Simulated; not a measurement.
# K2Pt (Fm-3m): scan of one input key

Aim: a scan of one input key, for K2Pt (Fm-3m), run from a script.

Computed with an electronic-structure code through its Python package. Level of theory: DFT r2SCAN+D3(BJ), plane waves, PAW.

## Step 1: The system

Symmetry: Fm-3m, No. 225, cubic system. Conventional cell: a = 7.563 Å, b = 7.563 Å, c = 7.563 Å, α = 90.00°, β = 90.00°, γ = 90.00°. K (site symmetry -43m) is surrounded by 4 Pt at 3.27 Å. Pt (site symmetry m-3m) has 8 K at 3.27 Å as nearest neighbours.

POSCAR_k2pt, read by the script:

```text
K2Pt
1.0
   0.00000000    3.78146314    3.78146314
   3.78146314    0.00000000    3.78146314
   3.78146314    3.78146314    0.00000000
K Pt
2 1
Direct
   0.75000000    0.75000000    0.75000000
   0.25000000    0.25000000    0.25000000
   0.00000000    0.00000000    0.00000000
```

## Step 2: Script

Input file run_edit.py:

```python
# -*- coding: utf-8 -*-
"""Editing single keys of the input for K2Pt."""

import dft as az
from ase.io import read


def main():
    atoms = read("POSCAR_k2pt", format="vasp")
    structure = az.Crystal.from_ase(atoms)

    calc = (
        structure.calculation()
        .eigensolver("auto", full_accuracy=True)
        .occupations("Fermi-Dirac")
        .kpoints(4, 4, 4, center="gamma")
        .functional("r2scan", dispersion="d3bj")
        .mixing("broyden", preconditioner="kerker_dos")
        .basis(41 * az.Ry)
        .accuracy("low")
        .band_table()
    )
    typed = calc.input()
    rows = []
    for value in [4, 6, 9]:
        edited = typed.set(az.key.basis.ecutrho_ratio, value)
        summary = az.Session.from_dict(edited).plan().execute().report
        rows.append((value, summary["free_energy_ev"], summary["n_iterations"], len(summary["eigenvalues_ev"][0]) if "eigenvalues_ev" in summary else 0))
    lines = [",".join(["density ratio", "F eV", "iterations", "bands listed"])] + [",".join(f"{v:.4f}" if isinstance(v, float) else str(v) for v in row) for row in rows]
    print("\n".join(lines))
    with open("edit.csv", "w") as handle:
        handle.write("\n".join(lines) + "\n")


if __name__ == "__main__":
    main()
```

## Step 3: The input behind the calls

The engine receives this input (first run):

```yaml
crystal:
  lattice:
    - [0.0, 3.78146314, 3.78146314]
    - [3.78146314, 0.0, 3.78146314]
    - [3.78146314, 3.78146314, 0.0]
  atoms:
    - { symbol: K, position: [0.75, 0.75, 0.75] }
    - { symbol: K, position: [0.25, 0.25, 0.25] }
    - { symbol: Pt, position: [0.0, 0.0, 0.0] }
accuracy: low
basis:
  ecutwfc: 557.833418042754
  ecutrho_ratio: 4
kpoints:
  mp_grid:
    grid: [4, 4, 4]
    shift: [0.0, 0.0, 0.0]
hamiltonian:
  xc: r2scan
  dispersion: d3bj
scf:
  mixing:
    algorithm: broyden
    preconditioner: kerker_dos
  occupations:
    method: fermi_dirac
  eigensolver:
    kind: auto
    full_accuracy: true
output:
  eigenvalues: true
```

## Step 4: Running it

Run with:

```bash
python run_edit.py
```

Log:

```text
DeckWarning: the engine holds no damping parameters fitted to this dispersion correction and functional, so the run takes those fitted to r2scan beside the three-body term, which d3bj leaves out (hamiltonian.dispersion, under Limitations)
density ratio,F eV,iterations,bands listed
4,-15622.1956,7,22
6,-15622.1956,7,22
9,-15622.1956,7,22
```

(Warnings from the package without file and line, repeats left out.)

It took 20 s on 1 thread of Arm Neoverse V1, shared host; peak memory 0.88 GiB.

## Step 5: What changed from run to run

The engine's inputs for the other runs:

Run 2, against run 1:

```diff
@@ -13 +13 @@
-  ecutrho_ratio: 4
+  ecutrho_ratio: 6
```

Run 3, against run 1:

```diff
@@ -13 +13 @@
-  ecutrho_ratio: 4
+  ecutrho_ratio: 9
```

## Step 6: The runs side by side

The 3 runs, in the order started:

```tsv
run	basis.ecutrho_ratio	energy from run 3 (meV/atom)	SCF cycles	CPU time (s)
1	4	0.00	7	5.1
2	6	0.00	7	5.8
3	9	0.00	7	6.9
```

Energies are free energies F = E - TS of the smeared occupations. 

## Step 7: What came out

| quantity | value |
| --- | --- |
| runs compared | 3 |
| last run but one, from the last | -0.00 meV/atom |
| within 5 meV/atom of the last run from | 4 |

What this shows: From basis.ecutrho_ratio 4 on, the energy stays within 1 meV/atom of the last run. Notes:
- Spin-orbit coupling, which matters for elements this heavy, is left out.
- This cell is a computed structure, which may not be the phase found in nature.
